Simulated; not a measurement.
# Si: Li interstitial, part 2 of 4

A defect calculation: Li interstitial in Si, supercell of 32 sites, in the charges +1, 0.

DFT PBE, scalar-relativistic, plane waves, PAW. The steps go on from the part before.

## 5. Dielectric tensors of the host

input.yaml reads:

```yaml
crystal:
  lattice:
    - [0.0, 2.7350468771, 2.7350468771]
    - [2.7350468771, 0.0, 2.7350468771]
    - [2.7350468771, 2.7350468771, 0.0]
  atoms:
    - { symbol: Si, position: [0.75, 0.75, 0.75] }
    - { symbol: Si, position: [0.5, 0.5, 0.5] }
basis:
  ecutwfc: 420
kpoints:
  mp_grid: { grid: [8, 8, 8] }
hamiltonian:
  xc: pbe
scf:
  occupations: { method: fixed }
output: {}
phonons:
  method: dfpt
  dielectric: true
  rigid_motions: translations
```

On the command line:

```bash
dft run input.yaml --threads 4 --pin off --max-ram 8192MiB --backend cpu --events-out ev --progress --plain --runs-dir out
```

Output:

```text
Warning: RAYON_NUM_THREADS=4 ignored (pool sized by the plan → 4); use --threads N
Engine: dft, x86_64-unknown-linux-gnu
Pseudopotentials: kind: paw
Pseudopotential: Si, paw, valence charge 4, recommended cutoff 420 eV (normal), Si.paw
Functional definition: PBE
  parameter kappa = 0.804
  parameter beta = 0.06672455060314922
  exchange = pbe_x(kappa = kappa, mu = beta*pi^2/3)
  correlation = pbe_c(beta = beta)
Crystal: 2 atoms, lattice volume = 40.919 Å³
Basis set: ecut = 420 eV, 821 PW (Γ), exchange–correlation on 64×64×64 points (8 copies of the dense FFT grid, shifted against one another)
Bands: 8, of which v1, the nominal top of the filled ones, is band 4 counted from 1 (3 counted from 0)
Symmetry: 48 space group operations
k-points: 95 of 512 (irreducible under 4 space group operations, time reversal used)
Non-local potential: Si, projectors of the file, l = 0: 2, l = 1: 2, l = 2: 2
PAW form: soft (Blöchl's): semilocal exchange-correlation on the pseudo side does not see the compensation charge
PAW one-centre angular grid: Si, 110 points (default); XC on 64 Gauss nodes
Initial density: superposition of atomic densities (neutral atoms: chi_scale 0, normalization atom), corrected by the library's trained network
Initial wavefunctions: pseudopotential atomic-orbital guess
Functional: x = pbe(κ = 0.804, μ = 0.2195149727645171), c = pbe(β = 0.06672455060314922)
SCF iter   1: F=—  HF=-1271.616113 eV  |F-HF|=—  |Δ(HF+E_count)|=         —  Δρ=1.24e-3  dr2=3.95e-4  ethr=1.77e-3  ⟨swp⟩=4.3  Hψ=5471  notcnv=0  defer=169
preconditioner: auto → none  [insulator: Δε(μ)=0.647 eV  Ē_g=9.378 eV  n_scr=8 (ndim 8)  ℏωp=16.4 eV  f_vac=0.000  ε∞_Penn≈4.1]
SCF iter   2: F=—  HF=-1271.616449 eV  |F-HF|=—  |Δ(HF+E_count)|=   3.36e-4  Δρ=5.14e-4  dr2=6.10e-5  ethr=4.94e-6  ⟨swp⟩=2.1  Hψ=2021  notcnv=0  defer=180
SCF iter   3: F=—  HF=-1271.616495 eV  |F-HF|=—  |Δ(HF+E_count)|=   4.58e-5  Δρ=9.36e-5  dr2=2.27e-6  ethr=7.62e-7  ⟨swp⟩=2.0  Hψ=1140  notcnv=0  defer=169
SCF iter   4: F=—  HF=-1271.616497 eV  |F-HF|=—  |Δ(HF+E_count)|=   2.17e-6  Δρ=1.22e-5  dr2=4.08e-8  ethr=2.84e-8  ⟨swp⟩=2.0  Hψ=1140  notcnv=0  defer=56
SCF iter   5: F=—  HF=-1271.616497 eV  |F-HF|=—  |Δ(HF+E_count)|=   4.90e-7  Δρ=1.04e-6  dr2=1.68e-10  ethr=5.09e-10  ⟨swp⟩=2.9  Hψ=1161  notcnv=0  defer=26
SCF iter   6: F=-1271.616497 eV  HF=-1271.616497 eV  |F-HF|=2.27e-13  |Δ(HF+E_count)|=  3.77e-10  Δρ=2.68e-8  dr2=2.58e-13  ethr=1.25e-12  ⟨swp⟩=7.6  Hψ=4780  notcnv=0
SCF 1 converged in 6 iterations: F = -1271.616497 eV  dr2 = 2.58e-13
NSCF: frozen V_eff on 34 k-points
DFPT response loops at Γ: preconditioner auto → none (the input reference at scf.mixing.eps_inf says where Resta's filter doesn't serve); β = 0.50; Broyden in place of MSR1
── the response to a field inside a basis, on 8×8×8 k-points: an SCF that follows is theirs, and a resumed run solves both again ──
Bands: 5, of which v1, the nominal top of the filled ones, is band 4 counted from 1 (3 counted from 0)
k-points: 60 of 512 (irreducible under 12 space group operations)
[... 2 lines left out ...]
Eigensolver: Dense (60 Hₖ)
[... 4 lines left out ...]
SCF 1 converged in 3 iterations: F = -1271.620017 eV  dr2 = 5.78e-9
DFPT response loops at Γ: mixed as the last ones told, above
WARN: field response: ε∞ stands inside a basis, on 8×8×8 points; the force constants stand on the 8×8×8 k-mesh, whose period is 11.16 times the interband length at k = (0.0000, 0.0000, 0.0000), direct gap 2.551 eV, under 14: take them and everything formed from them as unconverged, and compare with a denser kpoints.mp_grid
SCF converged after 6 iterations
Free energy (F): -1271.616497 eV
Harris-Foulkes:  -1271.616497 eV  (|F-HF|=2.27e-13)
Internal energy: -1271.616497 eV  (E = F + TS)
E sigma→0 (E₀):  -1271.616497 eV
Fermi energy:    6.005167 eV
--- Per-component energies (eV) ---
  E_band       = 8.031159
  E_kinetic    = 80.156525
  E_local      = -56.161363  (includes V_loc(G=0)·N_el)
  E_nonlocal   = 51.743673
  E_hartree    = 15.187323
  E_xc         = -110.122672
  E_vxc        = -93.154805  (∫ρ·V_xc dr)
  E_paw        = -1025.533991  (= ΣΔE_a)
  E_vpaw       = -4.927527  (= ΣTr[D̂ρ^β])
  E_aug_tail   = 0.000013  (compensation charges beyond the density's cutoff)
  E_ewald      = -226.886004
  E_smearing   = -0.000000  (= −TS)
  E_closure    = 0.000000  (closes the sum)
  Σ components = -1271.616497   (vs F -1271.616497, Δ=0.00e0)
--- Band table (eV; the first three rows and the last of 95) ---
  k-point 0: bands = ["-5.8086", "6.0052", "6.0052", "6.0052", "8.5564", "8.5564", "8.5564", "9.1216"]
  k-point 1: bands = ["-5.6083", "4.4126", "5.7223", "5.7223", "8.4404", "8.9720", "8.9720", "10.5251"]
  k-point 2: bands = ["-5.0242", "2.1175", "5.2593", "5.2593", "7.9566", "9.4903", "9.4903", "12.7442"]
  k-point 94: bands = ["-1.5884", "-1.5884", "2.2449", "2.2449", "10.2743", "10.2743", "10.9285", "10.9285"]
--- Phonons (Γ-DFPT): 1 representative perturbation + reference, on 95 of 512 k-points (Σ response iterations 3) ---
  k mesh reduced under 4 symmetry operations, with k and −k counted as one. Each operation leaves every solved perturbation unchanged. A smaller set is not considered because the run solves the response to a homogeneous field
  ASR residual: 1.196e-6 → 0.000e0 eV/Å²; symmetrization residual: 2.109e-14 eV/Å²
  ASR residual per site (eV/Å²): 1.20e-6 1.20e-6
  Γ frequencies (cm⁻¹): 0.00 0.00 0.00 502.96 502.96 502.96
  ε∞ (high-frequency dielectric tensor):
       12.982324     0.000000    -0.000000
        0.000000    12.982324    -0.000000
       -0.000000    -0.000000    12.982324
  ε⁰ (static dielectric tensor: ions relaxed, cell fixed):
       12.982324     0.000000    -0.000000
        0.000000    12.982324    -0.000000
       -0.000000    -0.000000    12.982324
  ε⁰ − ε∞ (ionic part):
        0.000000    -0.000000    -0.000000
       -0.000000     0.000000     0.000000
       -0.000000     0.000000     0.000000
  softest optical mode at Γ: 502.96 cm⁻¹; the repairs (sum rule, projections) moved no ω² at Γ by more than (0.11 cm⁻¹)²
  Born effective charges Z* (e; rows j = field, columns β = displacement):
    site 0:
        -0.00000    0.00000   -0.00000
         0.00000    0.00000    0.00000
         0.00000   -0.00000   -0.00000
    site 1:
         0.00000    0.00000    0.00000
        -0.00000   -0.00000   -0.00000
        -0.00000    0.00000    0.00000
  Z* charge neutrality: 8.703e-4 e pre-enforcement
  solved inside a basis spanned on kpoints, on 8×8×8 k-points, its susceptibility summed on 12×12×12: ε∞ is read to err by 4.4e-2, Z* by 4.7e-3 e (field_mesh: kpoints solves on kpoints)
  optical modes at Γ without the LO–TO term, one row a degenerate level:
      ω (cm⁻¹)  modes    IR ((D/Å)²/amu)
        502.96      3             0.0000
  optical modes at Γ + LO–TO along q̂ = [1.0000, 0.0000, 0.0000]:
      ω (cm⁻¹)  modes    IR ((D/Å)²/amu)
        502.96      3             0.0000
  optical modes at Γ + LO–TO along q̂ = [0.0000, 1.0000, 0.0000]:
      ω (cm⁻¹)  modes    IR ((D/Å)²/amu)
        502.96      3             0.0000
  optical modes at Γ + LO–TO along q̂ = [0.0000, 0.0000, 1.0000]:
      ω (cm⁻¹)  modes    IR ((D/Å)²/amu)
        502.96      3             0.0000
```

Wall time 9.2 s (4 threads of Intel Xeon Platinum 8259CL at 2.50GHz (Skylake/Cascade Lake), shared host); peak memory 0.49 GiB.

The static tensor (mean 12.98) goes into the defect inputs, where it screens the image charges.

## 6. The perfect supercell

input.yaml reads:

```yaml
crystal:
  lattice:
    - [5.4700937543, 5.4700937543, -5.4700937543]
    - [-5.4700937543, 5.4700937543, 5.4700937543]
    - [5.4700937543, -5.4700937543, 5.4700937543]
  atoms:
    - { symbol: Si, position: [0.5, 0.75, 1.0] }
    - { symbol: Si, position: [0.25, 0.75, 0.25] }
    - { symbol: Si, position: [0.0, 0.75, 0.5] }
    - { symbol: Si, position: [0.5, 1.0, 0.75] }
    - { symbol: Si, position: [0.75, 0.75, 0.75] }
    - { symbol: Si, position: [0.25, 1.0, 1.0] }
    - { symbol: Si, position: [0.0, 0.0, 0.25] }
    - { symbol: Si, position: [0.5, 0.25, 0.5] }
    - { symbol: Si, position: [0.75, 0.0, 0.5] }
    - { symbol: Si, position: [0.25, 0.25, 0.75] }
    - { symbol: Si, position: [0.0, 0.25, 0.0] }
    - { symbol: Si, position: [0.5, 0.5, 0.25] }
    - { symbol: Si, position: [0.75, 0.25, 0.25] }
    - { symbol: Si, position: [0.25, 0.5, 0.5] }
    - { symbol: Si, position: [0.0, 0.5, 0.75] }
    - { symbol: Si, position: [0.75, 0.5, 0.0] }
    - { symbol: Si, position: [0.25, 0.5, 0.75] }
    - { symbol: Si, position: [0.0, 0.5, 0.0] }
    - { symbol: Si, position: [0.75, 0.5, 0.25] }
    - { symbol: Si, position: [0.25, 0.75, 0.5] }
    - { symbol: Si, position: [0.5, 0.5, 0.5] }
    - { symbol: Si, position: [0.0, 0.75, 0.75] }
    - { symbol: Si, position: [0.75, 0.75, 0.0] }
    - { symbol: Si, position: [0.25, 0.0, 0.25] }
    - { symbol: Si, position: [0.5, 0.75, 0.25] }
    - { symbol: Si, position: [0.0, 0.0, 0.5] }
    - { symbol: Si, position: [0.75, 0.0, 0.75] }
    - { symbol: Si, position: [0.25, 0.25, 0.0] }
    - { symbol: Si, position: [0.5, 0.0, 0.0] }
    - { symbol: Si, position: [0.0, 0.25, 0.25] }
    - { symbol: Si, position: [0.75, 0.25, 0.5] }
    - { symbol: Si, position: [0.5, 0.25, 0.75] }
basis:
  ecutwfc: 420
  xc_grid: 2
kpoints:
  mp_grid: { grid: [2, 2, 2], shift: [0.5, 0.5, 0.5] }
hamiltonian:
  xc: pbe
scf:
  occupations: { method: gaussian, width: 0.01 }
output:
  forces: true
  stress: true
  eigenvalues: true
```

On the command line:

```bash
dft run input.yaml --threads 4 --pin off --max-ram 8192MiB --backend cpu --events-out ev --progress --plain --runs-dir out
```

Output (excerpt; [...] marks lines left out):

```text
Warning: RAYON_NUM_THREADS=4 ignored (pool sized by the plan → 4); use --threads N
[...]
Pseudopotentials: kind: paw
Pseudopotential: Si, paw, valence charge 4, recommended cutoff 420 eV (normal), Si.paw
Functional definition: PBE
[...]
Crystal: 32 atoms, lattice volume = 654.703 Å³
Basis set: ecut = 420 eV, 12839 PW (Γ), exchange–correlation on 128×128×128 points (8 copies of the dense FFT grid, shifted against one another)
[...]
  atom   4  Si    -0.00000000     0.00000000    -0.00000000
  atom   5  Si    -0.00000000    -0.00000000    -0.00000000
  atom   6  Si    -0.00000000     0.00000000    -0.00000000
  atom   7  Si     0.00000000    -0.00000000     0.00000000
  atom   8  Si    -0.00000000    -0.00000000     0.00000000
[...]
--- Stress (GPa, compression-positive) ---
        0.041194       0.000000      -0.000000
       -0.000000       0.041194       0.000000
        0.000000       0.000000       0.041194
  P = ⅓ Tr σ = 0.0412 GPa (0.412 kbar)
--- Band table (eV) ---
[...]
```

Wall time 5.7 s (4 threads of Intel Xeon Platinum 8259CL at 2.50GHz (Skylake/Cascade Lake), shared host); peak memory 1.2 GiB.

## 7. Changing settings: mp_grid.grid [3, 3, 3], lower_state_search off

input.yaml: that of step 6 with these lines changed.

```diff
@@ -42,3 +42,3 @@
 kpoints:
-  mp_grid: { grid: [2, 2, 2], shift: [0.5, 0.5, 0.5] }
+  mp_grid: { grid: [3, 3, 3], shift: [0.5, 0.5, 0.5] }
 hamiltonian:
@@ -47,5 +47,6 @@
   occupations: { method: gaussian, width: 0.01 }
+  lower_state_search: "off"
 output:
   forces: true
+  eigenvalues: true
   stress: true
-  eigenvalues: true
```

On the command line:

```bash
dft run input.yaml --threads 4 --pin off --max-ram 8192MiB --backend cpu --events-out ev --progress --plain --runs-dir out
```

Output:

```text
Warning: RAYON_NUM_THREADS=4 ignored (pool sized by the plan → 4); use --threads N
Engine: dft, x86_64-unknown-linux-gnu
Pseudopotentials: kind: paw
Pseudopotential: Si, paw, valence charge 4, recommended cutoff 420 eV (normal), Si.paw
Functional definition: PBE
  parameter kappa = 0.804
  parameter beta = 0.06672455060314922
  exchange = pbe_x(kappa = kappa, mu = beta*pi^2/3)
  correlation = pbe_c(beta = beta)
Crystal: 32 atoms, lattice volume = 654.703 Å³
Basis set: ecut = 420 eV, 12839 PW (Γ), exchange–correlation on 128×128×128 points (8 copies of the dense FFT grid, shifted against one another)
Bands: 96, of which v1, the nominal top of the filled ones, is band 64 counted from 1 (63 counted from 0)
Symmetry: 768 space group operations
Space group: Fd-3m (ITA 227), of the structure as read, at distance tolerance 8.7e-5 Å
k-points: 4 of 27
Non-local potential: Si, projectors of the file, l = 0: 2, l = 1: 2, l = 2: 2
PAW form: soft (Blöchl's): semilocal exchange-correlation on the pseudo side does not see the compensation charge
PAW one-centre angular grid: Si, 110 points (default); XC on 64 Gauss nodes
Initial density: superposition of atomic densities (neutral atoms: chi_scale 0, normalization atom), corrected by the library's trained network
Initial wavefunctions: pseudopotential atomic-orbital guess
Functional: x = pbe(κ = 0.804, μ = 0.2195149727645171), c = pbe(β = 0.06672455060314922)
SCF iter   1: F=—  HF=-20345.920070 eV  |F-HF|=—  |Δ(HF+E_count)|=         —  Δρ=1.31e-3  dr2=7.51e-3  ethr=1.77e-3  ⟨swp⟩=6.8  Hψ=1805  notcnv=0  defer=20
preconditioner: auto → Resta (q_TF=auto, 2.079 Å⁻¹)  ε∞=5.4  [insulator: Δε(μ)=1.026 eV  Ē_g=7.804 eV  σ=0.010 eV  W_gap=1.00  n_scr=86 (ndim 8)  ℏωp=16.4 eV  f_vac=0.000  D(μ)=0.00/eV (n_scr^D=0)  ε∞_Penn≈5.4]
SCF iter   2: F=—  HF=-20345.923799 eV  |F-HF|=—  |Δ(HF+E_count)|=   3.73e-3  Δρ=6.77e-4  dr2=2.02e-3  ethr=5.87e-6  ⟨swp⟩=2.5  Hψ=668  notcnv=0  defer=95
SCF iter   3: F=—  HF=-20345.924575 eV  |F-HF|=—  |Δ(HF+E_count)|=   7.77e-4  Δρ=1.11e-4  dr2=9.14e-5  ethr=1.58e-6  ⟨swp⟩=3.0  Hψ=564  notcnv=0  defer=8
automatic band count: iteration 3 solves 74 bands in place of 96: the levels show a gap, and the empty bands left out lie too high to hold charge; the band table lists the bands solved (type scf.n_extra_bands for more)
SCF iter   4: F=—  HF=-20345.924235 eV  |F-HF|=—  |Δ(HF+E_count)|=   3.40e-4  Δρ=2.70e-5  dr2=8.98e-6  ethr=7.14e-8  ⟨swp⟩=2.0  Hψ=542  notcnv=0  defer=8
iter 5 did not close the SCF: its close was put off for the readings that it lacked (scf_convergence_deferred on its scf_iter line)
SCF iter   5: F=-20345.924241 eV  HF=-20345.924241 eV  |F-HF|=1.19e-7  |Δ(HF+E_count)|=   5.42e-6  Δρ=5.10e-6  dr2=9.56e-8  ethr=7.01e-9  ⟨swp⟩=2.0  Hψ=542  notcnv=0  defer=8
SCF iter   6: F=-20345.924241 eV  HF=-20345.924241 eV  |F-HF|=2.86e-9  |Δ(HF+E_count)|=   1.50e-7  Δρ=1.47e-6  dr2=1.21e-8  ethr=7.47e-11  ⟨swp⟩=6.2  Hψ=1208  notcnv=0
SCF 1 converged in 6 iterations: F = -20345.924241 eV  dr2 = 1.21e-8
SCF converged after 6 iterations
Free energy (F): -20345.924241 eV
Harris-Foulkes:  -20345.924241 eV  (|F-HF|=2.86e-9)
Internal energy: -20345.924241 eV  (E = F + TS)
E sigma→0 (E₀):  -20345.924241 eV
Fermi energy:    6.098858 eV
--- Per-component energies (eV) ---
  E_band       = 128.264670
  E_kinetic    = 1282.184151
  E_local      = -898.347650  (includes V_loc(G=0)·N_el)
  E_nonlocal   = 828.030014
  E_hartree    = 242.806415
  E_xc         = -1761.961835
  E_vxc        = -1490.456790  (∫ρ·V_xc dr)
  E_paw        = -16408.459475  (= ΣΔE_a)
  E_vpaw       = -78.755646  (= ΣTr[D̂ρ^β])
  E_aug_tail   = 0.000205  (compensation charges beyond the density's cutoff)
  E_ewald      = -3630.176065
  E_smearing   = -0.000000  (= −TS)
  E_closure    = 0.000000  (closes the sum)
  Σ components = -20345.924241   (vs F -20345.924241, Δ=0.00e0)
--- Forces (eV/Å), atoms counted from 1 ---
  atom   1  Si    -0.00000000    -0.00000000     0.00000000
  atom   2  Si     0.00000000    -0.00000000    -0.00000000
  atom   3  Si    -0.00000000     0.00000000    -0.00000000
  atom   4  Si     0.00000000     0.00000000    -0.00000000
  atom   5  Si    -0.00000000     0.00000000     0.00000000
  atom   6  Si     0.00000000    -0.00000000    -0.00000000
  atom   7  Si    -0.00000000    -0.00000000    -0.00000000
  atom   8  Si    -0.00000000     0.00000000     0.00000000
  atom   9  Si    -0.00000000     0.00000000    -0.00000000
  atom  10  Si     0.00000000     0.00000000     0.00000000
  atom  11  Si     0.00000000     0.00000000     0.00000000
  atom  12  Si    -0.00000000     0.00000000     0.00000000
  atom  13  Si    -0.00000000    -0.00000000    -0.00000000
  atom  14  Si     0.00000000     0.00000000     0.00000000
  atom  15  Si     0.00000000    -0.00000000     0.00000000
  atom  16  Si    -0.00000000    -0.00000000     0.00000000
  atom  17  Si     0.00000000    -0.00000000     0.00000000
  atom  18  Si    -0.00000000     0.00000000    -0.00000000
  atom  19  Si    -0.00000000    -0.00000000     0.00000000
  atom  20  Si     0.00000000    -0.00000000    -0.00000000
  atom  21  Si    -0.00000000    -0.00000000    -0.00000000
  atom  22  Si     0.00000000     0.00000000     0.00000000
  atom  23  Si     0.00000000    -0.00000000     0.00000000
  atom  24  Si     0.00000000    -0.00000000     0.00000000
  atom  25  Si    -0.00000000    -0.00000000    -0.00000000
  atom  26  Si     0.00000000     0.00000000    -0.00000000
  atom  27  Si    -0.00000000     0.00000000     0.00000000
  atom  28  Si     0.00000000     0.00000000     0.00000000
  atom  29  Si    -0.00000000     0.00000000    -0.00000000
  atom  30  Si    -0.00000000    -0.00000000    -0.00000000
  atom  31  Si    -0.00000000    -0.00000000    -0.00000000
  atom  32  Si     0.00000000    -0.00000000    -0.00000000
  max |Σ_I F_I| component: 7.52e-18 eV/Å
--- Stress (GPa, compression-positive) ---
        0.010708       0.000000      -0.000000
       -0.000000       0.010708       0.000000
       -0.000000      -0.000000       0.010708
  P = ⅓ Tr σ = 0.0107 GPa (0.107 kbar)
--- Band table (eV) ---
[... 4 lines left out ...]
```

It took 9.6 s on 4 threads of Intel Xeon Platinum 8259CL at 2.50GHz (Skylake/Cascade Lake), shared host; peak memory 1.9 GiB.

| run | ending | energy change | pressure (GPa) | gap (eV) | force (eV/Å) | cycles | time |
| --- | --- | --- | --- | --- | --- | --- | --- |
| step 6 | converged | 0 | 0.0 | 1.39 | 0.00 | 6 | 5.7 s |
| variant | converged | -2.2 meV/atom | 0.0 | 1.03 | 0.00 | 6 | 9.6 s |

Changing the k-point mesh and search for lower states moves the energy by -2.2 meV/atom, and the gap on the mesh goes from 1.39 to 1.03 eV. A gap read on a mesh depends on which points the mesh holds, and a coarse mesh shifts the density too. Cost: 9.6 s against 5.7 s.

The supercell's rows, in vectors of the relaxed cell: -1 -1 3; 3 -1 -1; -1 3 -1.

## 8. Setting up the defect

The extra atom is put at (0.000, 0.000, 0.000) of the supercell, the middle of a void of radius 2.37 Å. A small random displacement (spread 0.06 Å) lets the symmetry of the site break. Its neighbours are 4 Si at 2.37 Å, 6 Si at 2.73 Å.

[end of part 2 of 4]
